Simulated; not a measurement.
# Ga2S3 (Cc): relaxation of cell and ions, by script

What cell does Ga2S3 (Cc) relax to? Wanted for Ga2S3 (Cc): a relaxation of cell and ions.

Computed with an electronic-structure code through its Python package. Level of theory: DFT PBEsol+D4, plane waves, PAW.

**Experimental background.**

Q: What are the cell dimensions?
A: Ga₂S₃ recovered from a slowly cooled 2NaCl–Ga₂S₃ melt by dissolving the salt in water has a monoclinic angle β of 121.189(3)° at room temperature, with axes of 11.1269(7) Å (a), 6.4121(4) Å (b) and 7.0378(4) Å (c), from a LeBail fit to powder X-ray data [2]. Rietveld refinement of ground, melt-grown material gives a = 11.1172 Å [1]. The two values of a differ by about 0.01 Å, more than the fit uncertainty given in [2]. Thermal expansion and zero-point motion make the room-temperature cell slightly larger than a static one.

Q: What are the heat capacity and entropy?
A: At 298.15 K and 0.1 MPa, calorimetry on the melt-grown powder gives Cp = 112.6 ± 1.1 J/(K mol) per formula unit, and the entropy derived from the heat capacities is 142.8 ± 1.4 J/(K mol) [1]. Both uncertainties are expanded ones (k = 2) [1].

Q: Where are the main Raman peaks?
A: The strongest lies at 237 cm⁻¹ in a room-temperature spectrum of crystalline α-Ga₂S₃ excited at 785 nm [3], and at 235 cm⁻¹ in powder excited at 532 nm, where it is assigned to an A₁ mode [1]. An earlier value, quoted in [3], is 233 cm⁻¹. The crystal has a further peak at 390 cm⁻¹ [3].

Q: What is known of the band edges?
A: A spin-coated thiolate precursor annealed at 400 °C on glass gives a film with an optical gap of 3.26 eV, read from the absorption onset [4]. Photoemission from a film on gold puts the valence band edge 7.4 eV below vacuum [4]. Comparison with the Cc crystal assumes that the films share its structure. Electron–hole attraction and lattice vibrations both lower the onset relative to a static quasiparticle gap.

Sources

[1] "Heat Capacity of Indium or Gallium Sesqui-Chalcogenides" (2024, doi:10.3390/ma17020361)
[2] "Rigidity‐Driven Structural Isomers in the NaCl–Ga2S3 System: Implications for Energy Storage" (2024, doi:10.1002/smsc.202400371)
[3] "Local motifs in GeS$_2$-Ga$_2$S$_3$ glasses" (2016, arXiv:1602.07606)
[4] "Clean thermal decomposition of tertiary-alkyl metal thiolates to metal sulfides: environmentally-benign, non-polar inks for solution-processed chalcopyrite solar cells" (2016, doi:10.1038/srep36608)

This is context; the session makes no direct comparison.

**1. The system**

Symmetry: Cc, No. 9, monoclinic system. Conventional cell: a = 11.107 Å, b = 6.395 Å, c = 7.021 Å, α = 90.00°, β = 121.17°, γ = 90.00°. Around Ga (site symmetry 1) lie 4 S at 2.19 to 2.33 Å. Around Ga (site symmetry 1) lie 4 S at 2.20 to 2.32 Å. S (site symmetry 1) has 2 Ga at 2.19 to 2.20 Å in its first shell of neighbours. S (site symmetry 1) has 3 Ga at 2.31 to 2.32 Å in its first shell of neighbours. S (site symmetry 1) is surrounded by 3 Ga at 2.31 to 2.33 Å.

ga2s3.xyz, read by the script:

```xyz
10
Lattice="5.5535 -3.1975 0.0 5.5535 3.1975 0.0 -3.63392266 0.0 6.00741601" Properties=species:S:1:pos:R:3 pbc="T T T"
Ga    5.56676151   -0.62453570    0.75164789
Ga    3.74980018    0.62453570    3.75535590
Ga    1.80424270   -0.43447630    0.69439722
Ga   -0.01271863    0.43447630    3.69810522
S     1.92291189   -2.64689050    5.91009587
S     3.73987322    2.64689050    2.90638787
S     1.93534666   -0.59153750    3.00310726
S     0.11838534    0.59153750    6.00681527
S     7.45670375    0.53718000    0.05046229
S     5.63974242   -0.53718000    3.05417030
```

**2. Script**

Contents of ga2s3.py:

```python
"""Cell relaxation of Ga2S3."""

import dft as az
from ase import Atoms
from ase.data import atomic_numbers
from ase.io import write
from ase.neighborlist import neighbor_list
import numpy as np
import spglib

def edges_and_angles(cell):
    cell = np.asarray(cell)
    a, b, c = np.linalg.norm(cell, axis=1)
    cosines = cell[1] @ cell[2] / (b * c), cell[0] @ cell[2] / (a * c), cell[0] @ cell[1] / (a * b)
    return (a, b, c, *np.degrees(np.arccos(cosines)))


def main() -> None:
    xtal = az.Crystal.from_extxyz("ga2s3.xyz")

    # a pressure is positive in compression
    calc = (
        xtal.calculation()
        .occupations("Fixed")
        .kpoints(mesh=(4, 4, 4))
        .functional("PBEsol", dispersion="d4")
        .relax(force_tolerance=0.03, pressure=5)
    )
    steps = []


    def collect(event):
        if event["event"] == "relax_step":
            steps.append(event["data"])


    res = calc.session().plan().execute(on_event=collect)
    r = res.report
    print("step   energy (eV)     max comp. (eV/A)   P (GPa)  SCF")
    for s in steps:
        print(f"{s['step']:4d} {s['lagrangian_ev']:15.5f} {s['allowed_force_max_ev_ang']:12.4f} {s['pressure_gpa']:10.3f} {s['n_scf']:5d}")

    first, last = steps[0], steps[-1]
    symbols = [site.symbol for site in res.lattice.sites]
    print(f"energy gained {first['lagrangian_ev'] - last['lagrangian_ev']:.4f} eV in {len(steps) - 1} steps")
    for label, vectors in (("before", first["cell_ang"]), ("after", res.lattice.cell_ang)):
        print(label, "a b c (A) {:.4f} {:.4f} {:.4f}  angles {:.2f} {:.2f} {:.2f}".format(*edges_and_angles(vectors)), f" V = {abs(np.linalg.det(vectors)):.3f} A^3")
    print("final stress xx yy zz (GPa, compression positive):", np.round(np.diag(r["stress_gpa"]), 3) + 0.0)

    relaxed = Atoms(symbols, positions=[site.position_ang for site in res.lattice.sites], cell=res.lattice.cell_ang, pbc=True)
    write("relaxed.cif", relaxed, format="cif")

    final = Atoms(symbols, positions=last["positions_ang"], cell=res.lattice.cell_ang, pbc=True)
    i, j, d = neighbor_list("ijd", final, 4.5)
    print("neighbours within 1.2 times the shortest distance of each atom (A)")
    for atom in range(len(final)):
        near = [m for m in np.argsort(d) if i[m] == atom]
        shell = [m for m in near if d[m] < 1.2 * d[near[0]]]
        print(f"{symbols[atom]}{atom} ({len(shell)}):", ", ".join(f"{symbols[j[m]]} {d[m]:.3f}" for m in shell))

    print("relaxed fractional positions")
    for site in res.lattice.sites:
        print(f"  {site.symbol:2s}", " ".join(f"{v % 1:8.5f}" for v in np.round(site.position_frac, 5)))

    fractions = [site.position_frac for site in res.lattice.sites]
    numbers = [atomic_numbers[s] for s in symbols]
    for tolerance in (1e-3, 1e-2, 1e-1):
        print(f"space group at {tolerance} A:", spglib.get_spacegroup((res.lattice.cell_ang, fractions, numbers), symprec=tolerance))

    print(f"free energy      {r['free_energy_ev']:.5f} eV")
    print(f"per atom         {r['free_energy_ev'] / len(res.lattice.sites):.5f} eV")
    print(f"SCF iterations   {r['n_iterations']}  (converged: {r['converged']})")

    spg_cell = (res.lattice.cell_ang, [s.position_frac for s in res.lattice.sites], [atomic_numbers[s.symbol] for s in res.lattice.sites])
    # the group found depends on the tolerance
    for tolerance in (1e-5, 1e-3, 1e-1):
        print(f"symprec {tolerance:g} A: {spglib.get_spacegroup(spg_cell, symprec=tolerance)}")
    print("operations used by the run:", r["n_symmetry_ops"])


if __name__ == "__main__":
    main()
```

**3. The calls as engine input**

The engine receives this input:

```yaml
crystal:
  lattice:
    - [5.5535, -3.1975, 0.0]
    - [5.5535, 3.1975, 0.0]
    - [-3.63392266, 0.0, 6.00741601]
  atoms:
    - { symbol: Ga, position: [0.6397900002260497, 0.4444700002260497, 0.12511999980504096] }
    - { symbol: Ga, position: [0.4444700004983582, 0.6397900004983582, 0.6251200006373456] }
    - { symbol: Ga, position: [0.26820000020964807, 0.13232000020964807, 0.11559000056664963] }
    - { symbol: Ga, position: [0.13231999993733956, 0.26819999993733956, 0.615589999734345] }
    - { symbol: S, position: [0.9089000002270704, 0.08110000022707031, 0.983799999893798] }
    - { symbol: S, position: [0.08110000049937884, 0.9089000004993789, 0.4838000007261026] }
    - { symbol: S, position: [0.43029999961086923, 0.2452999996108692, 0.4998999994341994] }
    - { symbol: S, position: [0.24530000078351083, 0.4303000007835108, 0.9999000002665038] }
    - { symbol: S, position: [0.5900999997867652, 0.7580999997867652, 0.008399999253589231] }
    - { symbol: S, position: [0.7581000000590737, 0.5901000000590737, 0.5084000000858938] }
kpoints:
  mp_grid:
    grid: [4, 4, 4]
hamiltonian:
  xc: pbesol
  dispersion: d4
scf:
  occupations:
    method: fixed
relax:
  f_tol: 0.03
  cell:
    p_target: 5.0
```

**4. The run**

Command:

```bash
$ python ga2s3.py
```

Output:

```text
DeckWarning: basis.ecutwfc = 420 eV, auto-derived from the records' recommended cutoffs: set by Ga (normal level)
step   energy (eV)     max comp. (eV/A)   P (GPa)  SCF
   1    -20291.03229       0.1174     -0.941     7
   2    -20290.78376       0.2879      5.017     7
   3    -20290.84633       0.0788      4.863     6
   4    -20290.82983       0.0429      5.086     6
   5    -20290.83453       0.0352      4.974     6
   6    -20290.83346       0.0032      5.000     5
   7    -20290.82921       0.0033      4.993     6
energy gained -0.2031 eV in 6 steps
before a b c (A) 6.4082 6.4082 7.0210  angles 116.65 116.65 59.86  V = 213.351 A^3
after a b c (A) 6.0906 6.0906 6.7664  angles 116.41 116.41 60.10  V = 186.666 A^3
final stress xx yy zz (GPa, compression positive): [4.997 4.983 4.999]
neighbours within 1.2 times the shortest distance of each atom (A)
Ga0 (4): S 2.179, S 2.267, S 2.268, S 2.285
Ga1 (4): S 2.179, S 2.267, S 2.268, S 2.285
Ga2 (4): S 2.182, S 2.276, S 2.276, S 2.293
Ga3 (4): S 2.182, S 2.276, S 2.276, S 2.293
S4 (2): Ga 2.179, Ga 2.182
S5 (2): Ga 2.179, Ga 2.182
S6 (3): Ga 2.267, Ga 2.276, Ga 2.293
S7 (3): Ga 2.267, Ga 2.276, Ga 2.293
S8 (3): Ga 2.268, Ga 2.276, Ga 2.285
S9 (3): Ga 2.268, Ga 2.276, Ga 2.285
relaxed fractional positions
  Ga  0.63711  0.44420  0.12003
  Ga  0.44420  0.63711  0.62003
  Ga  0.27220  0.12781  0.11752
  Ga  0.12781  0.27220  0.61752
  S   0.90760  0.05506  0.97767
  S   0.05506  0.90760  0.47767
  S   0.45853  0.22108  0.50912
  S   0.22108  0.45853  0.00912
  S   0.61574  0.75926  0.00848
  S   0.75926  0.61574  0.50848
space group at 0.001 A: Cc (9)
space group at 0.01 A: Cc (9)
space group at 0.1 A: Cc (9)
free energy      -20290.82921 eV
per atom         -2029.08292 eV
SCF iterations   6  (converged: True)
symprec 1e-05 A: Cc (9)
symprec 0.001 A: Cc (9)
symprec 0.1 A: Cc (9)
operations used by the run: 2
```

(Warnings from the package without file and line.)

Run time: 56 s. Hardware: 1 thread of Intel Xeon 6975P-C (Granite Rapids), shared host; peak memory 0.68 GiB.

relaxed.cif, as written:

```cif
data_image0
_chemical_formula_structural       Ga4S6
_chemical_formula_sum              "Ga4 S6"
_cell_length_a       6.090602115992155
_cell_length_b       6.090602115992155
_cell_length_c       6.766423894975943
_cell_angle_alpha    116.4127060403187
_cell_angle_beta     116.4127060403187
_cell_angle_gamma    60.10243267007491

_space_group_name_H-M_alt    "P 1"
_space_group_IT_number       1

loop_
  _space_group_symop_operation_xyz
  'x, y, z'

loop_
  _atom_site_type_symbol
  _atom_site_label
  _atom_site_symmetry_multiplicity
  _atom_site_fract_x
  _atom_site_fract_y
  _atom_site_fract_z
  _atom_site_occupancy
  Ga  Ga1       1.0  0.6371140463847013  0.4441984186335081  0.12002900016509828  1.0000
  Ga  Ga2       1.0  0.44419841863350834  0.637114046384701  0.6200290001650982  1.0000
  Ga  Ga3       1.0  0.27219609684317725  0.1278118487027419  0.11751988476056016  1.0000
  Ga  Ga4       1.0  0.12781184870274198  0.27219609684317725  0.6175198847605602  1.0000
  S   S1        1.0  0.9075968915201343  0.055060901581341644  0.9776674412204012  1.0000
  S   S2        1.0  0.05506090158134166  0.9075968915201339  0.47766744122040133  1.0000
  S   S3        1.0  0.4585270040085426  0.22107572276384457  0.5091162082286479  1.0000
  S   S4        1.0  0.2210757227638446  0.45852700400854235  0.00911620822864756  1.0000
  S   S5        1.0  0.6157428838517176  0.7592561875483549  0.00847746582702643  1.0000
  S   S6        1.0  0.759256187548355  0.6157428838517175  0.5084774658270264  1.0000
```

**5. What the engine kept of the run**

The report of the run holds:

| item | value |
| --- | --- |
| SCF cycles in all | 43 |
| k-points solved | 24 |
| plane waves | 3653 |
| bands | 54 |
| valence electrons | 88 |
| free energy (eV) | -20290.82921 |
| Fermi level (eV) | 7.621 |
| lowest empty less highest filled level on the mesh, by band count (eV) | 1.889 |
| pressure (GPa; positive when compressed) | 4.99 |

**6. The relaxation, step by step**

The steps of the relaxation:

| step | energy from step 1 (eV/cell) | largest force component (eV/Å) | pressure (GPa) | volume (Å³) |
| --- | --- | --- | --- | --- |
| 1 | 0.0000 | 0.1174 | -0.94 | 213.35 |
| 2 | 0.2485 | 0.2879 | 5.02 | 186.40 |
| 3 | 0.1860 | 0.0788 | 4.86 | 187.28 |
| 4 | 0.2025 | 0.0429 | 5.09 | 186.60 |
| 5 | 0.1978 | 0.0352 | 4.97 | 186.71 |
| 6 | 0.1988 | 0.0032 | 5.00 | 186.67 |
| 7 | 0.2031 | 0.0033 | 4.99 | 186.67 |

Step 1 is the start. Step 7 repeats the geometry before it on a plane-wave basis chosen anew for that cell, so its energy need not be comparable with the rows above.

Lengths and angles in the start's conventional setting:

«Before» is this run's own start.

|  | before | after | change |
| --- | --- | --- | --- |
| a (Å) | 11.107 | 10.544 | -5.1 % |
| b (Å) | 6.395 | 6.100 | -4.6 % |
| c (Å) | 7.021 | 6.766 | -3.6 % |
| β (°) | 121.17 | 120.92 | -0.2 % |
| volume (Å³/atom) | 21.34 | 18.67 | -12.5 % |
| shortest distance (Å) | 2.193 | 2.179 | -0.7 % |
| space group (0.01 Å) | Cc | Cc | same |

The run keeps the 2 symmetry operations of the start, so it could not have lowered the symmetry.

Under a set pressure the enthalpy E + pV is minimised, so E itself may rise.

**7. Outcome**

| quantity | value |
| --- | --- |
| free energy | -20290.8292 eV (-2029.0829 eV/atom) |
| moves of the relaxation | 5 |
| last largest force component | 0.0033 eV/Å |
| relaxed conventional cell | a = 10.544 Å, b = 6.100 Å, c = 6.766 Å, α = 90.00°, β = 120.92°, γ = 90.00° |
| space group at the end | Cc |

The volume shrank by 12.5 % over 5 moves under the 5 GPa asked, and the space group stayed Cc. What to keep in mind:
- Part of the cell is held or a pressure is applied, so the end point needn't be the zero-pressure lattice.
- At a fixed pressure a relaxation lowers the enthalpy F + PV, while F alone can rise.
- Energies along a relaxation are free energies. Rows at an unchanged volume are solved on a plane-wave basis chosen afresh for that cell, so the energy jumps there and such rows are no steps of the walk.
- Edges and angles that the script prints are those of the cell as typed, here a primitive one.
- Symmetry holds the cell in this phase, whether or not it is the stable one at this pressure.
